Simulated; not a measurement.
# SiGePH (triplet): correlated methods under varied settings at a displaced geometry (v2)

Aim: run SiGePH (triplet) at one geometry under a spread of methods and options, and see what each costs and gives.

Method: the settings change from run to run; program: unnamed code, Gaussian basis.

39 further runs of the same task are left out: 27 that didn't finish, 12 set aside as unsound or not needed.

### 1 The geometry

The geometry is a PBE0/def2-TZVP stationary point (not a proven minimum) with its atoms shifted at random (size 0.100 Å). No spin-orbit coupling is included. The filled d shell of Ge may be among the frozen orbitals whatever the setting's name suggests; the logs give the count.

4 atoms, charge 0, spin multiplicity 3.

Atoms are counted from 1 here; the program's logs count them from 0.

Bond lengths: Ge1–Si2 2.289 Å, Si2–P3 2.090 Å, P3–H4 1.384 Å. Angles: Ge1–Si2–P3 172.0°, Si2–P3–H4 81.6°.

### 2 MP2 on UHF/cc-pVDZ

Contents of in.yaml:

```yaml
crystal:
  periodic: [false, false, false]
  atoms:
    - {symbol: Ge, position_ang: [0.064568, -0.294654, 2.726900]}
    - {symbol: Si, position_ang: [-0.100301, -0.260929, 0.444043]}
    - {symbol: P, position_ang: [-0.023687, -0.410780, -1.639191]}
    - {symbol: H, position_ang: [0.059420, 0.966363, -1.531752]}
basis:
  gaussian: {orbitals: cc-pVDZ}
magnetization: {spin_polarized: true, initial_magnetization: 2}
correlation: {method: mp2, electrons: outside_noble_gas}
```

On the command line:

```sh
$ dft run in.yaml --threads 1 --pin off --events-out ev --progress --plain --max-ram 2393MiB
```

The program printed:

```text
Functional definition: HF
  name "HF"
  cite "Fock, Z. Phys. 61, 126 (1930) doi:10.1007/BF01340294"
  parent pbe
  exchange = exact_x
  correlation = 0
751 factors; integrals over basis functions are off by at most 1.2e-3 eV
mean field evaluation 1: about -73619.4024 eV, gradient 9.9e0 eV
mean field evaluation 2: about -73619.4090 eV, gradient 9.9e0 eV
mean field evaluation 4: about -73620.7620 eV, gradient 2.0e0 eV
mean field evaluation 8: about -73620.8903 eV, gradient 2.9e-1 eV
mean field evaluation 16: about -73620.9117 eV, gradient 4.8e-6 eV
mean field evaluation 32: about -73619.7753 eV, gradient 2.0e-2 eV
mean field -73620.91170619 eV, -2705.5186031562 hartree, gradient 4.8e-6 eV, S^2 2.191083; 4 other end points of the search recorded, 0 dependent functions left out
24 core orbitals not correlated: weight in the atoms' cores, before any rotation towards them, 1.000 or more for the frozen orbitals, at most 0.000 for the correlated occupied ones
reference -73620.91170619 eV, -2705.5186031562 hartree; 8, 6 occupied and 36, 38 virtual orbitals, 751 factors
second order -6.74480725 eV of doubles, -0.00000000 eV of singles
Total energy: -73627.65651344 eV, -2705.7664702508 hartree
```

It took 27 s on 1 thread of Intel Xeon at 2.50GHz, shared host.

From the report: ⟨S²⟩ of the determinant 2.191 (pure triplet: 2.00).

### 3 CCSD(T) on ROHF/STO-3G

in.yaml, as its differences from that of step 2:

```diff
@@ -8,4 +8,4 @@
 basis:
-  gaussian: {orbitals: cc-pVDZ}
-magnetization: {spin_polarized: true, initial_magnetization: 2}
-correlation: {method: mp2, electrons: outside_noble_gas}
+  gaussian: {orbitals: STO-3G}
+magnetization: {spin_polarized: false, initial_magnetization: 2}
+correlation: {method: ccsd_t, electrons: all}
```

Launched as before.

The program printed:

```text
Functional definition: HF
  name "HF"
  cite "Fock, Z. Phys. 61, 126 (1930) doi:10.1007/BF01340294"
  parent pbe
  exchange = exact_x
  correlation = 0
376 factors; integrals over basis functions are off by at most 3.1e-5 eV
mean field evaluation 1: about -72779.8788 eV, gradient 1.7e1 eV
mean field evaluation 2: about -72779.9001 eV, gradient 1.7e1 eV
mean field evaluation 4: about -72781.3162 eV, gradient 1.8e0 eV
mean field evaluation 8: about -72781.3773 eV, gradient 2.6e-2 eV
mean field evaluation 16: about -72781.2916 eV, gradient 1.8e0 eV
mean field evaluation 32: about -72780.3479 eV, gradient 5.7e0 eV
mean field evaluation 64: about -72780.3804 eV, gradient 5.8e0 eV
mean field evaluation 96: about -72778.2140 eV, gradient 1.6e0 eV
mean field evaluation 128: about -72775.9282 eV, gradient 5.2e0 eV
mean field evaluation 160: about -72777.2868 eV, gradient 7.9e0 eV
mean field evaluation 192: about -72777.9184 eV, gradient 5.7e-1 eV
mean field evaluation 224: about -72777.9449 eV, gradient 1.1e-1 eV
mean field evaluation 256: about -72776.0827 eV, gradient 1.9e0 eV
mean field evaluation 288: about -72780.1222 eV, gradient 1.2e0 eV
mean field evaluation 320: about -72778.7097 eV, gradient 3.7e-1 eV
mean field evaluation 352: about -72777.9131 eV, gradient 3.0e-2 eV
mean field -72781.37672499 eV, -2674.6662616543 hartree, gradient 2.2e-6 eV, S^2 2.000000; 12 other end points of the search recorded, 0 dependent functions left out
mean field evaluation 384: about -72781.9283 eV, gradient 7.7e-1 eV
mean field evaluation 416: about -72781.0749 eV, gradient 2.3e-1 eV
determinant -72781.37672499 eV, -2674.6662616543 hartree, with singles and doubles -72785.48359492 eV, -2674.8171863405 hartree
determinant -72780.13432677 eV, -2674.6206043618 hartree, with singles and doubles -72784.24047535 eV, -2674.7715025390 hartree
determinant -72778.70910885 eV, -2674.5682285693 hartree, with singles and doubles -72783.91798416 eV, -2674.7596512065 hartree
determinant -72778.19943375 eV, -2674.5494983550 hartree, with singles and doubles -72782.70759229 eV, -2674.7151701255 hartree
reference -72781.37672499 eV, -2674.6662616543 hartree; 32, 30 occupied and 5, 7 virtual orbitals, 376 factors
second order -3.30494907 eV of doubles, -0.02685579 eV of singles
cycle   1  -4.10826630 eV  change   -1.4e-3 eV  update   8.5e-3
cycle   2  -4.10958075 eV  change   -1.3e-3 eV  update   7.2e-3
cycle   3  -4.11619663 eV  change   -6.6e-3 eV  update   6.1e-3
cycle   4  -4.11804989 eV  change   -1.9e-3 eV  update   2.8e-3
cycle   5  -4.12182437 eV  change   -3.8e-3 eV  update   1.7e-3
cycle   6  -4.12417322 eV  change   -2.3e-3 eV  update   6.5e-4
cycle   7  -4.12483635 eV  change   -6.6e-4 eV  update   2.8e-4
cycle   8  -4.12490240 eV  change   -6.6e-5 eV  update   1.7e-4
cycle   9  -4.12483192 eV  change    7.0e-5 eV  update   1.1e-4
cycle  10  -4.12479938 eV  change    3.3e-5 eV  update   5.3e-5
perturbative correction -0.19078898 eV, -0.0070113657 hartree
Total energy: -72785.69231335 eV, -2674.8248566014 hartree
```

Run time: 65 s. Hardware: 1 thread of Intel Xeon at 2.50GHz, shared host.

From the report: correlation -4.3156 eV; T1 0.024; largest double amplitude 0.18.

### 4 BCCD on UHF/6-31G

in.yaml, as its differences from that of step 3:

```diff
@@ -8,4 +8,4 @@
 basis:
-  gaussian: {orbitals: STO-3G}
-magnetization: {spin_polarized: false, initial_magnetization: 2}
-correlation: {method: ccsd_t, electrons: all}
+  gaussian: {orbitals: 6-31G}
+magnetization: {spin_polarized: true, initial_magnetization: 2}
+correlation: {method: bccd, electrons: outside_noble_gas}
```

Same command.

The program printed:

```text
Functional definition: HF
  name "HF"
  cite "Fock, Z. Phys. 61, 126 (1930) doi:10.1007/BF01340294"
  parent pbe
  exchange = exact_x
  correlation = 0
562 factors; integrals over basis functions are off by at most 2.3e-4 eV
mean field evaluation 1: about -73608.3005 eV, gradient 9.5e0 eV
mean field evaluation 2: about -73608.3062 eV, gradient 9.5e0 eV
mean field evaluation 4: about -73609.4924 eV, gradient 1.7e0 eV
mean field evaluation 8: about -73609.6534 eV, gradient 3.6e-1 eV
mean field evaluation 16: about -73609.6755 eV, gradient 2.6e-6 eV
mean field evaluation 32: about -73608.3467 eV, gradient 1.8e0 eV
mean field evaluation 64: about -73607.9622 eV, gradient 1.0e0 eV
mean field evaluation 96: about -73608.1603 eV, gradient 1.3e0 eV
mean field evaluation 128: about -73607.0097 eV, gradient 8.8e-1 eV
mean field -73609.67552176 eV, -2705.1056809946 hartree, gradient 2.6e-6 eV, S^2 2.232940; 7 other end points of the search recorded, 0 dependent functions left out
determinant -73609.67552176 eV, -2705.1056809946 hartree, with singles and doubles -73614.08264151 eV, -2705.2676396580 hartree
determinant -73608.45953621 eV, -2705.0609943500 hartree, with singles and doubles -73612.72536951 eV, -2705.2177608322 hartree
determinant -73608.34992080 eV, -2705.0569660579 hartree, with singles and doubles -73612.39599301 eV, -2705.2056564689 hartree
determinant -73608.00070720 eV, -2705.0441326947 hartree, with singles and doubles -73612.31334473 eV, -2705.2026192008 hartree
24 core orbitals not correlated: weight in the atoms' cores, before any rotation towards them, 0.999 or more for the frozen orbitals, at most 0.000 for the correlated occupied ones
reference -73609.67552176 eV, -2705.1056809946 hartree; 8, 6 occupied and 25, 27 virtual orbitals, 562 factors
second order -3.43217903 eV of doubles, -0.00000000 eV of singles
cycle   1  -4.38496441 eV  change    2.2e-2 eV  update   2.9e-2
cycle   2  -4.38899317 eV  change   -4.0e-3 eV  update   1.2e-2
cycle   3  -4.38106540 eV  change    7.9e-3 eV  update   8.2e-3
cycle   4  -4.37746735 eV  change    3.6e-3 eV  update   5.5e-3
cycle   5  -4.37821642 eV  change   -7.5e-4 eV  update   3.0e-3
cycle   6  -4.37847513 eV  change   -2.6e-4 eV  update   1.5e-3
cycle   7  -4.37892996 eV  change   -4.5e-4 eV  update   8.0e-4
cycle   8  -4.37897257 eV  change   -4.3e-5 eV  update   4.3e-4
cycle   9  -4.37896486 eV  change    7.7e-6 eV  update   1.9e-4
cycle  10  -4.37896792 eV  change   -3.1e-6 eV  update   8.5e-5
cycle  11  -4.37896430 eV  change    3.6e-6 eV  update   3.5e-5
cycle  12  -4.37895343 eV  change    1.1e-5 eV  update   1.7e-5
WARN: the results are in doubt because among natural orbitals full CI differs from the method by -0.104 eV
Total energy: -73614.05447519 eV, -2705.2666045651 hartree
In doubt: among natural orbitals full CI differs from the method by -0.104 eV
```

Wall time 45 s (1 thread of Intel Xeon at 2.50GHz, shared host).

From the report: ⟨S²⟩ of the determinant 2.233 (pure triplet: 2.00); correlation -4.3790 eV; largest double amplitude 0.10. Mind the lines of doubt at the end of the log.

### 5 MP2 on ROHF/cc-pVDZ

in.yaml, as its differences from that of step 4:

```diff
@@ -8,4 +8,5 @@
 basis:
-  gaussian: {orbitals: 6-31G}
-magnetization: {spin_polarized: true, initial_magnetization: 2}
-correlation: {method: bccd, electrons: outside_noble_gas}
+  gaussian: {orbitals: cc-pVDZ}
+magnetization: {spin_polarized: false, initial_magnetization: 2}
+correlation: {method: mp2, electrons: outside_noble_gas}
+scf: {lower_state_search: off}
```

Same command.

The program printed:

```text
Functional definition: HF
  name "HF"
  cite "Fock, Z. Phys. 61, 126 (1930) doi:10.1007/BF01340294"
  parent pbe
  exchange = exact_x
  correlation = 0
these checks for a lower state are left out or cut short: stability, starts, cluster_reference, orbital_swaps, neighbouring_geometries, increment
751 factors; integrals over basis functions are off by at most 1.2e-3 eV
mean field evaluation 1: about -73619.3852 eV, gradient 1.3e1 eV
mean field evaluation 2: about -73619.3917 eV, gradient 1.3e1 eV
mean field evaluation 4: about -73620.6175 eV, gradient 2.6e0 eV
mean field evaluation 8: about -73620.7108 eV, gradient 1.6e-1 eV
mean field -73620.71219333 eV, -2705.5112711937 hartree, gradient 1.7e-6 eV, S^2 2.000000; 0 other end points of the search recorded, 0 dependent functions left out
24 core orbitals not correlated: weight in the atoms' cores, before any rotation towards them, 1.000 or more for the frozen orbitals, at most 0.000 for the correlated occupied ones
reference -73620.71219333 eV, -2705.5112711937 hartree; 8, 6 occupied and 36, 38 virtual orbitals, 751 factors
second order -7.05530495 eV of doubles, -0.05761308 eV of singles
Total energy: -73627.82511135 eV, -2705.7726661100 hartree
Checks for a lower state left out: stability, starts, cluster_reference, orbital_swaps, neighbouring_geometries, increment
```

Wall time 3.9 s (1 thread of Intel Xeon at 2.50GHz, shared host).

### 6 BCCD on ROHF/cc-pVDZ

in.yaml, as its differences from that of step 5:

```diff
@@ -10,3 +10,3 @@
 magnetization: {spin_polarized: false, initial_magnetization: 2}
-correlation: {method: mp2, electrons: outside_noble_gas}
+correlation: {method: bccd, electrons: outside_noble_gas}
 scf: {lower_state_search: off}
```

Same command.

The program printed:

```text
Functional definition: HF
  name "HF"
  cite "Fock, Z. Phys. 61, 126 (1930) doi:10.1007/BF01340294"
  parent pbe
  exchange = exact_x
  correlation = 0
these checks for a lower state are left out or cut short: stability, starts, cluster_reference, orbital_swaps, neighbouring_geometries, increment
751 factors; integrals over basis functions are off by at most 1.2e-3 eV
mean field evaluation 1: about -73619.3852 eV, gradient 1.3e1 eV
mean field evaluation 2: about -73619.3917 eV, gradient 1.3e1 eV
mean field evaluation 4: about -73620.6175 eV, gradient 2.6e0 eV
mean field evaluation 8: about -73620.7108 eV, gradient 1.6e-1 eV
mean field -73620.71219333 eV, -2705.5112711937 hartree, gradient 1.7e-6 eV, S^2 2.000000; 0 other end points of the search recorded, 0 dependent functions left out
24 core orbitals not correlated: weight in the atoms' cores, before any rotation towards them, 1.000 or more for the frozen orbitals, at most 0.000 for the correlated occupied ones
reference -73620.71219333 eV, -2705.5112711937 hartree; 8, 6 occupied and 36, 38 virtual orbitals, 751 factors
second order -7.05530495 eV of doubles, -0.05761308 eV of singles
cycle   1  -7.76506010 eV  change   -6.5e-1 eV  update   1.1e-1
cycle   2  -8.04772079 eV  change   -2.8e-1 eV  update   4.0e-2
cycle   3  -8.12979061 eV  change   -8.2e-2 eV  update   2.9e-2
cycle   4  -8.12824494 eV  change    1.5e-3 eV  update   1.5e-2
cycle   5  -8.12400281 eV  change    4.2e-3 eV  update   1.1e-2
cycle   6  -8.12414880 eV  change   -1.5e-4 eV  update   6.9e-3
cycle   7  -8.12276840 eV  change    1.4e-3 eV  update   3.4e-3
cycle   8  -8.12361462 eV  change   -8.5e-4 eV  update   1.6e-3
cycle   9  -8.12433283 eV  change   -7.2e-4 eV  update   6.9e-4
cycle  10  -8.12391102 eV  change    4.2e-4 eV  update   3.6e-4
cycle  11  -8.12394366 eV  change   -3.3e-5 eV  update   1.7e-4
cycle  12  -8.12393213 eV  change    1.2e-5 eV  update   7.9e-5
cycle  13  -8.12395048 eV  change   -1.8e-5 eV  update   4.1e-5
cycle  14  -8.12396439 eV  change   -1.4e-5 eV  update   2.3e-5
cycle  15  -8.12394558 eV  change    1.9e-5 eV  update   1.2e-5
cycle  16  -8.12394463 eV  change    9.4e-7 eV  update   5.9e-6
Total energy: -73628.83613796 eV, -2705.8098206524 hartree
Checks for a lower state left out: stability, starts, cluster_reference, orbital_swaps, neighbouring_geometries, increment
```

Run time: 10 s. Hardware: 1 thread of Intel Xeon at 2.50GHz, shared host.

From the report: correlation -8.1239 eV; largest double amplitude 0.07.

(Part 1 of 2 ends here.)
